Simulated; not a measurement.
# SrCu2Sb2 (P4/nmm): from the first guess to the electronic structure, part 3 of 3

What volume does SrCu2Sb2 (P4/nmm) take, and is it a metal or an insulator at this level? The pressure is brought towards zero step by step, and the electronic structure follows.

DFT r²SCAN, scalar-relativistic, plane waves, PAW (the target; the first runs use scalar-relativistic PBE). The steps go on from the part before.

**7. A single point with the electronic structure**

input.yaml reads:

```yaml
crystal:
  lattice:
    - [4.5631941391, 0.0, 0.0]
    - [0.0, 4.5631941391, 0.0]
    - [0.0, 0.0, 10.7662293686]
  atoms:
    - { symbol: Sr, position: [0.5, 0.0, 0.2370008073] }
    - { symbol: Sr, position: [0.0, 0.5, 0.7629991927] }
    - { symbol: Cu, position: [0.5, 0.0, 0.6322419955] }
    - { symbol: Cu, position: [0.0, 0.0, 0.0] }
    - { symbol: Cu, position: [0.0, 0.5, 0.3677580045] }
    - { symbol: Cu, position: [0.5, 0.5, 0.0] }
    - { symbol: Sb, position: [0.0, 0.5, 0.1291835156] }
    - { symbol: Sb, position: [0.5, 0.5, 0.5] }
    - { symbol: Sb, position: [0.0, 0.0, 0.5] }
    - { symbol: Sb, position: [0.5, 0.0, 0.8708164844] }
basis:
  ecutwfc: 500
  ecutrho_ratio: 4
kpoints:
  mp_grid: { grid: [8, 8, 4] }
  band_path:
    path:
      - [[0.0, 0.0, 0.0], [0.0, 0.5, 0.0], [0.5, 0.5, 0.0], [0.0, 0.0, 0.0], [0.0, 0.0, 0.5], [0.0, 0.5, 0.5], [0.5, 0.5, 0.5], [0.0, 0.0, 0.5]]
      - [[0.0, 0.5, 0.0], [0.0, 0.5, 0.5]]
      - [[0.5, 0.5, 0.0], [0.5, 0.5, 0.5]]
    npoints: 10
hamiltonian:
  xc: r2scan
scf:
  occupations: { method: gaussian, width: 0.05 }
  n_extra_bands: 41
output:
  forces: true
  stress: true
  eigenvalues: true
  populations: true
  dos: { projected: true, de: 0.02, nscf_kmesh: { grid: [12, 12, 6] } }
  bader: false
```

Command:

```bash
$ dft run input.yaml --threads 4 --pin off --max-ram 10240MiB --backend cpu --events-out ev --progress --plain --runs-dir out
```

Log:

```text
Warning: RAYON_NUM_THREADS=4 ignored (pool sized by the plan → 4); use --threads N
scf.n_extra_bands = 41 over 78 filled bands (N_el = 156.0): the run solves 119 bands
Engine: dft, aarch64-unknown-linux-gnu
Pseudopotentials: kind: paw
Pseudopotential: Sr, paw, valence charge 10, recommended cutoff 500 eV (meta_gga), Sr.paw
Pseudopotential: Cu, paw, valence charge 19, recommended cutoff 500 eV (meta_gga), Cu.paw
Pseudopotential: Sb, paw, valence charge 15, recommended cutoff 500 eV (meta_gga), Sb.paw
Functional definition: r2SCAN
  parameter k0 = 0.174
  parameter k1 = 0.065
  parameter a1 = 4.9479
  exchange = r2scan_x(k0 = k0, k1 = k1, a1 = a1)
  correlation = r2scan_c
Crystal: 10 atoms, lattice volume = 224.182 Å³
Basis set: ecut = 500 eV, 5691 PW (Γ), exchange–correlation on 144×144×320 points (64 copies of the dense FFT grid, shifted against one another)
Bands: 119, of which v1, the nominal top of the filled ones, is band 78 counted from 1 (77 counted from 0)
Symmetry: 16 space group operations
Space group: P4/nmm (ITA 129), of the structure as read, at distance tolerance 6.1e-5 Å
k-points: 45 of 256
Non-local potential: Sr, projectors of the file, l = 0: 3, l = 1: 2, l = 2: 2
Non-local potential: Cu, projectors of the file, l = 0: 3, l = 1: 2, l = 2: 3, l = 3: 1
Non-local potential: Sb, projectors of the file, l = 0: 2, l = 1: 2, l = 2: 2, l = 3: 2
PAW form: soft (Blöchl's): semilocal exchange-correlation on the pseudo side does not see the compensation charge
PAW frozen core: Sr, regenerated for the run's functional (the file was generated under x = pbe(κ = 0.804, μ = 0.2195149727645171), c = pbe(β = 0.06672455060314922))
PAW frozen core: Cu, regenerated for the run's functional (the file was generated under x = pbe(κ = 0.804, μ = 0.2195149727645171), c = pbe(β = 0.06672455060314922))
PAW frozen core: Sb, regenerated for the run's functional (the file was generated under x = pbe(κ = 0.804, μ = 0.2195149727645171), c = pbe(β = 0.06672455060314922))
PAW one-centre angular grid: Sr, 302 points (default); XC on 160 Gauss nodes
PAW one-centre angular grid: Cu, 590 points (default); XC on 160 Gauss nodes
PAW one-centre angular grid: Sb, 590 points (default); XC on 160 Gauss nodes
Initial density: superposition of atomic densities (neutral atoms: chi_scale 0, normalization atom), corrected by the library's trained network
Initial wavefunctions: pseudopotential atomic-orbital guess
Functional: x = r2scan, c = r2scan; τ floored in thin density (d = 2e-4 eV/Å³)
SCF iter   1: F=—  HF=-59636.726750 eV  |F-HF|=—  |Δ(HF+E_count)|=         —  Δρ=2.45e-2  dr2=9.65e-1  dr2_τ=1.52e-2  ethr=1.77e-3  ⟨swp⟩=7.1  Hψ=25405  notcnv=0  defer=1109
preconditioner: auto → Kerker (q_TF=auto, 2.568 Å⁻¹)  [metal: Δε(μ)=0.005 eV  Ē_g=13.760 eV  σ=0.050 eV  W_gap=0.06  n_scr=56 (ndim 8)  ℏωp=22.2 eV  f_vac=0.001  D(μ)=2.90/eV (n_scr^D=16)]
SCF iter   2: F=—  HF=-59636.839196 eV  |F-HF|=—  |Δ(HF+E_count)|=   1.12e-1  Δρ=1.53e-2  dr2=2.75e-1  dr2_τ=5.98e-3  ethr=6.19e-4  ⟨swp⟩=2.0  Hψ=7710  notcnv=0  defer=1563
SCF iter   3: F=—  HF=-59636.740673 eV  |F-HF|=—  |Δ(HF+E_count)|=   9.85e-2  Δρ=5.64e-3  dr2=8.79e-2  dr2_τ=4.76e-4  ethr=1.76e-4  ⟨swp⟩=2.0  Hψ=7494  notcnv=0  defer=1563
SCF iter   4: F=—  HF=-59636.726756 eV  |F-HF|=—  |Δ(HF+E_count)|=   1.39e-2  Δρ=1.23e-3  dr2=9.55e-3  dr2_τ=1.03e-4  ethr=5.63e-5  ⟨swp⟩=1.0  Hψ=6167  notcnv=0  defer=1563
SCF iter   5: F=—  HF=-59636.729130 eV  |F-HF|=—  |Δ(HF+E_count)|=   2.37e-3  Δρ=2.67e-3  dr2=1.10e-2  dr2_τ=7.09e-5  ethr=6.12e-6  ⟨swp⟩=2.0  Hψ=5380  notcnv=0  defer=1563
SCF iter   6: F=—  HF=-59636.726856 eV  |F-HF|=—  |Δ(HF+E_count)|=   2.27e-3  Δρ=7.35e-4  dr2=2.14e-3  dr2_τ=2.27e-5  ethr=6.12e-6  ⟨swp⟩=2.0  Hψ=5277  notcnv=0  defer=1563
SCF iter   7: F=—  HF=-59636.726639 eV  |F-HF|=—  |Δ(HF+E_count)|=   2.17e-4  Δρ=3.04e-4  dr2=2.41e-4  dr2_τ=2.59e-6  ethr=1.37e-6  ⟨swp⟩=2.1  Hψ=4927  notcnv=0  defer=1563
SCF iter   8: F=—  HF=-59636.726744 eV  |F-HF|=—  |Δ(HF+E_count)|=   1.05e-4  Δρ=8.28e-5  dr2=2.31e-5  dr2_τ=2.86e-7  ethr=1.55e-7  ⟨swp⟩=2.0  Hψ=7204  notcnv=0  defer=1563
SCF iter   9: F=—  HF=-59636.726813 eV  |F-HF|=—  |Δ(HF+E_count)|=   6.86e-5  Δρ=2.32e-5  dr2=4.29e-6  dr2_τ=3.76e-8  ethr=1.48e-8  ⟨swp⟩=2.0  Hψ=5615  notcnv=0  defer=1563
SCF iter  10: F=—  HF=-59636.726813 eV  |F-HF|=—  |Δ(HF+E_count)|=   2.45e-7  Δρ=1.88e-5  dr2=2.08e-6  dr2_τ=7.33e-9  ethr=2.75e-9  ⟨swp⟩=2.4  Hψ=5993  notcnv=0  defer=1563
SCF iter  11: F=—  HF=-59636.726813 eV  |F-HF|=—  |Δ(HF+E_count)|=   1.43e-8  Δρ=2.23e-5  dr2=1.18e-6  dr2_τ=4.81e-9  ethr=1.33e-9  ⟨swp⟩=2.0  Hψ=4879  notcnv=0  defer=1563
SCF iter  12: F=—  HF=-59636.726813 eV  |F-HF|=—  |Δ(HF+E_count)|=   1.45e-7  Δρ=1.20e-5  dr2=3.34e-7  dr2_τ=1.48e-9  ethr=7.57e-10  ⟨swp⟩=2.0  Hψ=5060  notcnv=0  defer=1563
SCF iter  13: F=-59636.726813 eV  HF=-59636.726813 eV  |F-HF|=2.59e-8  |Δ(HF+E_count)|=   2.41e-8  Δρ=2.53e-6  dr2=3.60e-8  dr2_τ=3.36e-10  ethr=6.41e-11  ⟨swp⟩=15.5  Hψ=35474  notcnv=0
SCF 1 converged in 13 iterations: F = -59636.726813 eV  dr2 = 3.60e-8
NSCF: frozen V_eff on 93 k-points
NSCF: frozen V_eff on 112 k-points
SCF converged after 13 iterations
Free energy (F): -59636.726813 eV
Harris-Foulkes:  -59636.726813 eV  (|F-HF|=2.59e-8)
Internal energy: -59636.723113 eV  (E = F + TS)
E sigma→0 (E₀):  -59636.724963 eV
Entropy (-TS):   -0.003700 eV (-0.370 meV/atom)
Fermi energy:    11.663776 eV
--- Per-component energies (eV) ---
  E_band       = -2669.846129
  E_kinetic    = 2520.561056
  E_local      = -29635.851496  (includes V_loc(G=0)·N_el)
  E_nonlocal   = 3457.964179
  E_hartree    = 13143.423363
  E_xc         = -1171.098582
  E_vxc        = -1264.094857  (∫ρ·V_xc dr)
  E_paw        = -30574.576401  (= ΣΔE_a)
  E_vpaw       = -4117.477875  (= ΣTr[D̂ρ^β])
  E_aug_tail   = 0.000582  (compensation charges beyond the density's cutoff)
  E_vtau       = 82.210473  (kinetic-family band-sum trace: ∫τ·v_τ [+ j·A + Jᵃ·Aᵃ] dr)
  E_ewald      = -17377.673458
  E_core_change = 0.527643  (= ΣΔE_core)
  E_smearing   = -0.003700  (= −TS)
  E_closure    = -0.000000  (closes the sum)
  Σ components = -59636.726813   (vs F -59636.726813, Δ=0.00e0)
--- Forces (eV/Å), atoms counted from 1 ---
  atom   1  Sr     0.00000000     0.00000000     0.00156691
  atom   2  Sr     0.00000000     0.00000000    -0.00156691
  atom   3  Cu     0.00000000     0.00000000     0.00236629
  atom   4  Cu     0.00000000     0.00000000     0.00000000
  atom   5  Cu     0.00000000     0.00000000    -0.00236629
  atom   6  Cu     0.00000000     0.00000000     0.00000000
  atom   7  Sb     0.00000000     0.00000000    -0.00032285
  atom   8  Sb     0.00000000     0.00000000    -0.00000000
  atom   9  Sb     0.00000000     0.00000000     0.00000000
  atom  10  Sb    -0.00000000     0.00000000     0.00032285
  max |Σ_I F_I| component: 4.34e-19 eV/Å
--- Stress (GPa, compression-positive) ---
        0.000282       0.000000       0.000000
        0.000000       0.000282       0.000000
        0.000000       0.000000       0.005705
  P = ⅓ Tr σ = 0.0021 GPa (0.021 kbar)
--- Band table (eV; the first three rows and the last of 45) ---
  k-point 0: bands = ["-105.1365", "-105.1365", "-104.6976", "-104.6974", "-60.9696", "-60.9695", "-60.9646", "-60.9646", "-60.9646", "-60.9646", "-60.5553", "-60.5549", "-60.5270", "-60.5270", "-60.5243", "-60.5243", "-25.3058", "-25.3057", "-18.3871", "-18.3479", "-18.2667", "-18.2228", "-18.2228", "-18.1962", "-18.1956", "-18.1859", "-18.1859", "-18.1247", "-17.6267", "-17.6248", "-17.6234", "-17.6234", "-17.6233", "-17.6210", "-17.6191", "-17.6191", "-17.6157", "-17.6126", "-6.7953", "-6.7689", "-6.6885", "-6.6885", "-6.6868", "-6.6868", "-0.8553", "0.7498", "1.8264", "4.0437", "6.0154", "6.6462", "6.6832", "6.6832", "7.5682", "7.7713", "7.9356", "7.9356", "8.3161", "8.3161", "8.3534", "8.3904", "8.3916", "8.4270", "8.4270", "8.4325", "8.8214", "8.8623", "9.0693", "9.1523", "9.1593", "9.2399", "9.2399", "9.3231", "9.7706", "9.7706", "11.9266", "11.9568", "11.9754", "12.0495", "12.0495", "12.4909", "13.8447", "13.9963", "13.9963", "14.0816", "14.0831", "14.4865", "14.4865", "15.6328", "15.8379", "15.8978", "16.3389", "16.3793", "16.3862", "16.3862", "16.8504", "17.7873", "17.7873", "17.7962", "17.7962", "18.0978", "18.9283", "19.4297", "19.7984", "20.4239", "21.1362", "21.1362", "22.0017", "22.2588", "22.2588", "23.0224", "23.2356", "23.2854", "23.2910", "23.2910", "23.3550", "23.3550", "23.4154", "23.5069", "24.1948"]
  k-point 1: bands = ["-105.1365", "-105.1365", "-104.6976", "-104.6974", "-60.9696", "-60.9695", "-60.9646", "-60.9646", "-60.9646", "-60.9646", "-60.5553", "-60.5549", "-60.5270", "-60.5270", "-60.5243", "-60.5243", "-25.3058", "-25.3057", "-18.3871", "-18.3479", "-18.2667", "-18.2228", "-18.2228", "-18.1962", "-18.1956", "-18.1859", "-18.1859", "-18.1247", "-17.6267", "-17.6248", "-17.6234", "-17.6234", "-17.6233", "-17.6210", "-17.6191", "-17.6191", "-17.6157", "-17.6126", "-6.7914", "-6.7728", "-6.6883", "-6.6883", "-6.6871", "-6.6871", "-0.8467", "0.7057", "1.8810", "4.0438", "5.8160", "6.6833", "6.6833", "6.8827", "7.5213", "7.7673", "7.9590", "7.9590", "8.2101", "8.2101", "8.3564", "8.3863", "8.3946", "8.4348", "8.5262", "8.5262", "8.7356", "8.8272", "9.0693", "9.1577", "9.2508", "9.2508", "9.3230", "9.5043", "9.7166", "9.7166", "11.3249", "11.7337", "12.1723", "12.1723", "12.3388", "12.5323", "13.6117", "13.7738", "13.7738", "13.8596", "14.5205", "14.5245", "14.5245", "15.8435", "15.8913", "16.1820", "16.2429", "16.4044", "16.4044", "16.5285", "17.3256", "17.6591", "17.6591", "17.9129", "18.4144", "18.4144", "18.9425", "18.9980", "19.0942", "20.2114", "20.2114", "20.5159", "21.6258", "21.8215", "21.8751", "21.8751", "23.5456", "23.6091", "23.7046", "23.7706", "23.7706", "24.5892", "24.5892", "24.7898", "24.8436"]
  k-point 2: bands = ["-105.1365", "-105.1365", "-104.6976", "-104.6974", "-60.9696", "-60.9695", "-60.9646", "-60.9646", "-60.9646", "-60.9646", "-60.5553", "-60.5549", "-60.5270", "-60.5270", "-60.5243", "-60.5243", "-25.3058", "-25.3057", "-18.3871", "-18.3479", "-18.2667", "-18.2228", "-18.2228", "-18.1962", "-18.1956", "-18.1859", "-18.1859", "-18.1247", "-17.6267", "-17.6248", "-17.6234", "-17.6234", "-17.6233", "-17.6210", "-17.6191", "-17.6191", "-17.6157", "-17.6126", "-6.7823", "-6.7821", "-6.6877", "-6.6877", "-6.6876", "-6.6876", "-0.8378", "0.6644", "1.9331", "4.0439", "5.6753", "6.6834", "6.6834", "7.0908", "7.4423", "7.7632", "7.9966", "7.9966", "8.1294", "8.1294", "8.3605", "8.3803", "8.3995", "8.4368", "8.5868", "8.5868", "8.6705", "8.8330", "9.0693", "9.1561", "9.2655", "9.2655", "9.3230", "9.6594", "9.6594", "10.0453", "10.5732", "11.6655", "12.3209", "12.3209", "12.5889", "12.8730", "12.9442", "13.5427", "13.5427", "13.6644", "14.5658", "14.5658", "15.1687", "15.8513", "15.8827", "16.1055", "16.3307", "16.3307", "16.7572", "16.8065", "17.3524", "17.9935", "18.0666", "18.0666", "18.4654", "18.6969", "18.6969", "18.8440", "18.9570", "19.5280", "19.5280", "19.8455", "21.2611", "21.3400", "21.3400", "21.6849", "23.6441", "24.0446", "24.5020", "24.5715", "24.7925", "25.2594", "25.2594", "25.5486", "25.5486"]
  k-point 44: bands = ["-105.1365", "-105.1365", "-104.6975", "-104.6975", "-60.9696", "-60.9696", "-60.9647", "-60.9647", "-60.9646", "-60.9646", "-60.5551", "-60.5551", "-60.5272", "-60.5272", "-60.5241", "-60.5241", "-25.3015", "-25.3015", "-18.3130", "-18.3130", "-18.3030", "-18.3030", "-18.2277", "-18.2277", "-18.1830", "-18.1830", "-18.1396", "-18.1396", "-17.6254", "-17.6254", "-17.6244", "-17.6244", "-17.6195", "-17.6195", "-17.6176", "-17.6176", "-17.6147", "-17.6147", "-6.7524", "-6.7524", "-6.7497", "-6.7497", "-6.7488", "-6.7488", "1.6419", "1.6419", "1.9374", "1.9374", "5.0211", "5.0211", "6.3654", "6.3654", "7.9742", "7.9742", "8.1283", "8.1283", "8.2423", "8.2423", "8.3224", "8.3224", "8.4283", "8.4283", "8.6214", "8.6214", "8.6787", "8.6787", "8.7177", "8.7177", "8.9389", "8.9389", "8.9610", "8.9610", "8.9814", "8.9814", "9.5439", "9.5439", "9.7543", "9.7543", "13.0759", "13.0759", "14.9862", "14.9862", "15.9028", "15.9028", "16.3803", "16.3803", "16.4469", "16.4469", "16.9314", "16.9314", "17.6347", "17.6347", "17.8409", "17.8409", "18.0632", "18.0632", "18.3609", "18.3609", "19.3059", "19.3059", "20.9983", "20.9983", "21.5701", "21.5701", "21.6045", "21.6045", "21.8893", "21.8893", "21.9136", "21.9136", "22.1449", "22.1449", "23.1518", "23.1518", "24.0122", "24.0122", "24.7264", "24.7264", "25.2151"]
--- Löwdin populations: 10 sites ---
  site symbol       q [e]
     0     Sr      8.4062
     1     Sr      8.4062
     2     Cu     18.5522
     3     Cu     18.5564
     4     Cu     18.5522
     5     Cu     18.5564
     6     Sb     16.1611
     7     Sb     15.6302
     8     Sb     15.6302
     9     Sb     16.1611
  spilling = 0.008896 (of n_electrons = 156.000000)
```

Run time: 3.2 min. Hardware: 4 threads of Arm Neoverse V1, shared host; peak memory 2.8 GiB.

In short: volume 22.418 Å³/atom, pressure 0.00 GPa, a metal on this mesh.

Band energies at the corners of the path (eV from the Fermi level), the three nearest on each side:

```csv
point,filled,empty
Γ,-2.34 -1.89 -1.89,0.26 0.29 0.31
X,-0.67 -0.35 -0.35,2.12 2.12 3.31
M,-2.13 -1.82 -1.82,2.24 2.24 2.79
Z,-2.00 -1.62 -1.09,0.00 0.66 0.66
R,-0.26 -0.26 -0.26,1.93 1.93 2.21
A,-2.12 -1.91 -1.91,1.41 1.41 3.32
```

Bands that cross the Fermi level on the path (counted from 0), with the number of crossings: 74: 3, 75: 4, 76: 4, 77: 4, 78: 8, 79: 4.

Counts of states by energy window, in eV from the Fermi level:

| from | to | total | Cu 3d | Sb 5p | Cu 4s |
| --- | --- | --- | --- | --- | --- |
| -7 | -6 | 0.60 | 0.04 | 0.43 | 0.09 |
| -6 | -5 | 3.29 | 0.42 | 1.90 | 0.68 |
| -5 | -4 | 6.01 | 2.34 | 2.77 | 0.46 |
| -4 | -3 | 23.70 | 19.51 | 3.51 | 0.26 |
| -3 | -2 | 16.07 | 13.38 | 1.78 | 0.25 |
| -2 | -1 | 6.24 | 2.31 | 3.02 | 0.18 |
| -1 | 0 | 3.91 | 0.87 | 2.36 | 0.08 |
| 0 | 1 | 1.87 | 0.26 | 1.17 | 0.12 |
| 1 | 2 | 2.45 | 0.10 | 0.77 | 0.50 |
| 2 | 3 | 6.83 | 0.16 | 1.21 | 1.07 |
| 3 | 4 | 6.31 | 0.09 | 1.01 | 0.56 |
| 4 | 5 | 7.56 | 0.06 | 0.86 | 0.61 |
| 5 | 6 | 7.68 | 0.04 | 0.55 | 0.48 |

The projection uses the shells of the potentials' files: it has no valence p orbitals on Sr, Cu, nor d on Sr, so such weight is missing from the shares.

**8. Outcome**

This closing draws on all 3 parts.

| quantity | value |
| --- | --- |
| space group | P4/nmm (No. 129) |
| conventional cell | a = 4.563 Å, b = 4.563 Å, c = 10.766 Å, α = 90.00°, β = 90.00°, γ = 90.00° |
| volume | 22.418 Å³/atom |
| pressure | 0.00 GPa |
| gap | none (metal) |
| states at the Fermi level | 3.3 per eV per cell |

It comes out metallic; the largest share of the states at the Fermi level is Sb 5p (72 % of the projected weight). Measured lattice constant a of SrCu2Sb2: 4.5162 Å (300 K; powder; “Crystal Growth and Physical Properties of SrCu2As2, SrCu2Sb2 and BaCu2Sb2”, 2011, arxiv:1112.2722). This calculation gives 4.563 Å (+1.0 %). The calculation is for 0 K without zero-point motion. A measured lattice constant c of SrCu2Sb2 is 10.9008 Å (300 K; powder; “Crystal Growth and Physical Properties of SrCu2As2, SrCu2Sb2 and BaCu2Sb2”, 2011, arxiv:1112.2722); the calculated 10.766 Å misses it by -1.2 %. Spin–orbit coupling is left out, though the cell holds Sb; it can open a gap where p bands cross.
